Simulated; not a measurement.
# C₂H₈GeO₂: a spread of methods and bases, part 2 of 2

Gaussian basis; the settings change from run to run.

### 7 B97/def2-TZVPD

Options: charge +1, multiplicity 2, atoms shaken by 0.15 Å.

in.yaml reads:

```yaml
crystal:
  periodic: [false, false, false]
  atoms:
    - {symbol: C, position_ang: [-1.123827, 0.442993, -1.249470]}
    - {symbol: Ge, position_ang: [0.013837, -0.039243, 0.345910]}
    - {symbol: C, position_ang: [1.433691, -0.827821, -0.470363]}
    - {symbol: O, position_ang: [-1.056736, -0.639855, 1.486502]}
    - {symbol: O, position_ang: [0.734748, 1.497221, 0.993743]}
    - {symbol: H, position_ang: [-1.907140, 1.018681, -0.627826]}
    - {symbol: H, position_ang: [-0.728143, 1.128554, -1.588611]}
    - {symbol: H, position_ang: [-1.582809, -0.259097, -1.624856]}
    - {symbol: H, position_ang: [1.968624, -1.089922, 0.393791]}
    - {symbol: H, position_ang: [2.311256, -0.844956, -0.836308]}
    - {symbol: H, position_ang: [1.306332, -2.069816, -0.657682]}
    - {symbol: H, position_ang: [-0.588138, -0.703130, 2.165494]}
    - {symbol: H, position_ang: [-0.173536, 2.255103, 1.338188]}
basis:
  gaussian: {orbitals: def2-TZVPD}
total_charge: 1
magnetization: {spin_polarized: true, initial_magnetization: 1}
hamiltonian: {xc: {name: B97}}
```

On the command line:

```bash
$ dft run in.yaml --threads 4 --pin off --events-out ev --progress --plain --max-ram 11315MiB
```

Standard output (excerpt; [...] marks lines left out):

```text
Functional definition: B97
  name "B97"
  cite "Becke, J. Chem. Phys. 107, 8554 (1997) doi:10.1063/1.475007"
[...]
      + integral(e_c_pw_opposite_spin*poly(b97_u_opposite, cos0, cos1, cos2))
1538 factors; their error is unknown
[...]
mean field -62800.01282910 eV, -2307.8579040919 hartree, gradient 4.3e-5 eV, S^2 0.755630; 2 other end points of the search recorded, 0 dependent functions left out
reference -62800.01286558 eV, -2307.8579054324 hartree; 34, 33 occupied and 246, 247 virtual orbitals, 1538 factors
Total energy: -62800.01286558 eV, -2307.8579054324 hartree
```

It took 13 s on 4 threads of Intel Xeon 6975P-C, shared host; peak memory 1.3 GiB.

⟨S²⟩ 0.756.

### 8 B97M-V/x2c-TZVPPall

This run has charge +1, multiplicity 2, density fitting with def2-universal-jkfit.

in.yaml reads:

```yaml
crystal:
  periodic: [false, false, false]
  atoms:
    - {symbol: C, position_ang: [-1.273547, 0.575647, -1.128154]}
    - {symbol: Ge, position_ang: [-0.032524, 0.098182, 0.279603]}
    - {symbol: C, position_ang: [1.439492, -1.064747, -0.200562]}
    - {symbol: O, position_ang: [-1.070091, -0.628797, 1.537087]}
    - {symbol: O, position_ang: [0.766394, 1.534653, 0.975705]}
    - {symbol: H, position_ang: [-2.065962, 1.206799, -0.723518]}
    - {symbol: H, position_ang: [-0.758027, 1.116811, -1.922438]}
    - {symbol: H, position_ang: [-1.728913, -0.322791, -1.547274]}
    - {symbol: H, position_ang: [2.076789, -1.231806, 0.668833]}
    - {symbol: H, position_ang: [2.041063, -0.603921, -0.985323]}
    - {symbol: H, position_ang: [1.064786, -2.024911, -0.557034]}
    - {symbol: H, position_ang: [-0.577241, -0.875951, 2.322632]}
    - {symbol: H, position_ang: [0.138280, 2.186136, 1.295244]}
basis:
  gaussian: {orbitals: x2c-TZVPPall, fitting: {mean_field: def2-universal-jkfit}}
total_charge: 1
magnetization: {spin_polarized: true, initial_magnetization: 1}
hamiltonian: {xc: {name: B97M-V}}
```

The command is unchanged.

Standard output (excerpt; [...] marks lines left out):

```text
Functional definition: B97M-V
  name "B97M-V"
  cite "Mardirossian & Head-Gordon, J. Chem. Phys. 142, 074111 (2015) doi:10.1063/1.4907719"
  cite "Becke, J. Chem. Phys. 107, 8554 (1997) doi:10.1063/1.475007"
  cite "Vydrov & Van Voorhis, J. Chem. Phys. 133, 244103 (2010) doi:10.1063/1.3521275"
  # Of w^i u^j: cxij and so on, Table III.
[...]
  gx(w, u) = cx00 + cx01*u + cx02*u^2 + (cx10 + cx11*u)*w
  gss(w, u) = css00 + css02*u^2 + css10*w + (css32*w^3 + css42*w^4)*u^2
  gos(w, u) = cos00 + cos01*u + cos03*u^3 + cos10*w + cos32*w^3*u^2
[...]
      + integral(e_c_pw_mod_opposite_spin*gos(b97_w_opposite, b97_u_opposite)) + vv10(b, c)
714 factors; integrals over basis functions are off by at most 9.3e-1 eV
[...]
mean field -63394.50083407 eV, -2329.7049353161 hartree, gradient 7.0e-5 eV, S^2 0.754243; 2 other end points of the search recorded, 0 dependent functions left out
reference -63394.50089527 eV, -2329.7049375651 hartree; 34, 33 occupied and 250, 251 virtual orbitals, 714 factors
Total energy: -63394.50089527 eV, -2329.7049375651 hartree
Relativity: scalar
```

It took 14 s on 4 threads of Intel Xeon 6975P-C, shared host; peak memory 0.83 GiB.

⟨S²⟩ 0.754.

### 9 BLYP/def2-TZVPP

This run has high accuracy.

in.yaml: that of step 8 with these lines changed.

```diff
@@ -17,5 +17,5 @@
 basis:
-  gaussian: {orbitals: x2c-TZVPPall, fitting: {mean_field: def2-universal-jkfit}}
-total_charge: 1
-magnetization: {spin_polarized: true, initial_magnetization: 1}
-hamiltonian: {xc: {name: B97M-V}}
+  gaussian: {orbitals: def2-TZVPP}
+hamiltonian: {xc: {name: BLYP}}
+accuracy: high
+output: {forces: true}
```

Launched as before.

Standard output (excerpt; [...] marks lines left out):

```text
Functional definition: BLYP
  name "BLYP"
  cite "Becke, Phys. Rev. A 38, 3098 (1988) doi:10.1103/PhysRevA.38.3098"
  cite "Lee, Yang & Parr, Phys. Rev. B 37, 785 (1988) doi:10.1103/PhysRevB.37.785"
[...]
5007 factors; integrals over basis functions are off by at most 3.3e-8 eV
[...]
mean field -62821.16573638 eV, -2308.6352590963 hartree, gradient 6.1e-8 eV, S^2 0.000000; 0 other end points of the search recorded, 0 dependent functions left out
[...]
reference -62821.16580283 eV, -2308.6352615385 hartree; 34, 34 occupied and 250, 250 virtual orbitals, 5007 factors
Total energy: -62821.16580283 eV, -2308.6352615385 hartree
Atom 0 at    -1.273547     0.575647    -1.128154 Å, force    -0.256263     0.075783    -0.265215 eV/Å
Atom 1 at    -0.032524     0.098182     0.279603 Å, force     0.052800    -0.154662    -0.428506 eV/Å
[...]
Atom 3 at    -1.070091    -0.628797     1.537087 Å, force    -0.780642    -0.240696     0.195936 eV/Å
Atom 4 at     0.766394     1.534653     0.975705 Å, force     0.737020     0.370023     0.161456 eV/Å
Atom 5 at    -2.065962     1.206799    -0.723518 Å, force    -0.115467     0.089486     0.034626 eV/Å
Atom 6 at    -0.758027     1.116811    -1.922438 Å, force     0.055912     0.073086    -0.115305 eV/Å
Atom 7 at    -1.728913    -0.322791    -1.547274 Å, force    -0.077613    -0.112210    -0.078750 eV/Å
Atom 8 at     2.076789    -1.231806     0.668833 Å, force     0.099150    -0.038135     0.108120 eV/Å
Atom 9 at     2.041063    -0.603921    -0.985323 Å, force     0.101512     0.043219    -0.114277 eV/Å
Atom 10 at     1.064786    -2.024911    -0.557034 Å, force    -0.035302    -0.135559    -0.052087 eV/Å
Atom 11 at    -0.577241    -0.875951     2.322632 Å, force     0.232404    -0.154223     0.456605 eV/Å
Atom 12 at     0.138280     2.186136     1.295244 Å, force    -0.311621     0.390583     0.191138 eV/Å
Dipole moment:     0.013663    -0.040184    -0.112959 e Å
```

It took 13 s on 4 threads of Intel Xeon 6975P-C, shared host; peak memory 2.3 GiB.

Largest force 0.840 eV/Å, dipole 0.58 D.

### 10 B3LYP/def2-TZVPD

This run has multiplicity 3.

in.yaml: that of step 9 with these lines changed.

```diff
@@ -17,5 +17,4 @@
 basis:
-  gaussian: {orbitals: def2-TZVPP}
-hamiltonian: {xc: {name: BLYP}}
-accuracy: high
-output: {forces: true}
+  gaussian: {orbitals: def2-TZVPD}
+magnetization: {spin_polarized: true, initial_magnetization: 2}
+hamiltonian: {xc: {name: B3LYP}}
```

Launched as before.

Standard output (excerpt; [...] marks lines left out):

```text
Functional definition: B3LYP
  name "B3LYP"
  cite "Stephens, Devlin, Chabalowski & Frisch, J. Phys. Chem. 98, 11623 (1994) doi:10.1021/j100096a001"
  cite "Becke, Phys. Rev. A 38, 3098 (1988) doi:10.1103/PhysRevA.38.3098"
  cite "Lee, Yang & Parr, Phys. Rev. B 37, 785 (1988) doi:10.1103/PhysRevB.37.785"
  cite "Vosko, Wilk & Nusair, Can. J. Phys. 58, 1200 (1980) doi:10.1139/p80-159"
[...]
1538 factors; their error is unknown
[...]
mean field -62816.72359218 eV, -2308.4720133080 hartree, gradient 5.2e-6 eV, S^2 2.008049; 8 other end points of the search recorded, 0 dependent functions left out
reference -62816.72389350 eV, -2308.4720243813 hartree; 35, 33 occupied and 245, 247 virtual orbitals, 1538 factors
Total energy: -62816.72389350 eV, -2308.4720243813 hartree
```

Run time: 26 s. Hardware: 4 threads of Intel Xeon 6975P-C, shared host; peak memory 1.7 GiB.

⟨S²⟩ 2.008.

### 11 All runs side by side

| level | charge | multiplicity | geometry | functions | energy (eV) | time |
| --- | --- | --- | --- | --- | --- | --- |
| wPBEh/aug-pcseg-2 | 0 | 1 | relaxed | 427 | -63281.422 | 12 s |
| r2SCANh/cc-pVDZ | 0 | 3 | relaxed | 123 | -62806.525 | 17 s |
| r2SCANh/6-31G* | 0 | 1 | relaxed | 111 | -62806.348 | 4.3 s |
| r2SCANh/cc-pVDZ | -1 | 2 | scaled, point charge | 123 | -62817.161 | 4.3 s |
| B97M-V/ANO-RCC-VTZP | 0 | 1 | relaxed | 275 | -63404.282 | 3.4 min |
| B97/def2-TZVPD | 1 | 2 | shaken | 280 | -62800.013 | 13 s |
| B97M-V/x2c-TZVPPall | 1 | 2 | relaxed | 284 | -63394.501 | 14 s |
| BLYP/def2-TZVPP | 0 | 1 | relaxed | 284 | -62821.166 | 13 s |
| B3LYP/def2-TZVPD | 0 | 3 | relaxed | 280 | -62816.724 | 26 s |

### 12 Results

What follows sums up all 2 parts.

```
                                         quantity                         value
                                             runs                             9
                                         quickest         r2SCANh/6-31G*, 4.3 s
                                          slowest  B97M-V/ANO-RCC-VTZP, 3.4 min
spread of total energies, same state and geometry                      597.9 eV
                  dipole, same state and geometry                0.58 to 0.79 D
```

Run time spans a factor of 48, from r2SCANh/6-31G* to B97M-V/ANO-RCC-VTZP. The jobs differ in tasks and options as well as level. Total energies at one charge and spin differ by 598 eV between levels, so only differences within one level mean anything. Some of these runs are scalar-relativistic and others not, which shifts the totals of all-electron atoms past neon by several eV an atom and more; core potentials, where a basis has them, take the core out of the total altogether. At the PBE0-D4/def2-TZVP geometry and in the same state, the sound runs without point charges leave forces up to 0.84 eV/Å (BLYP/def2-TZVPP). At that geometry and state the dipole changes by 36 % between the lowest and highest value.
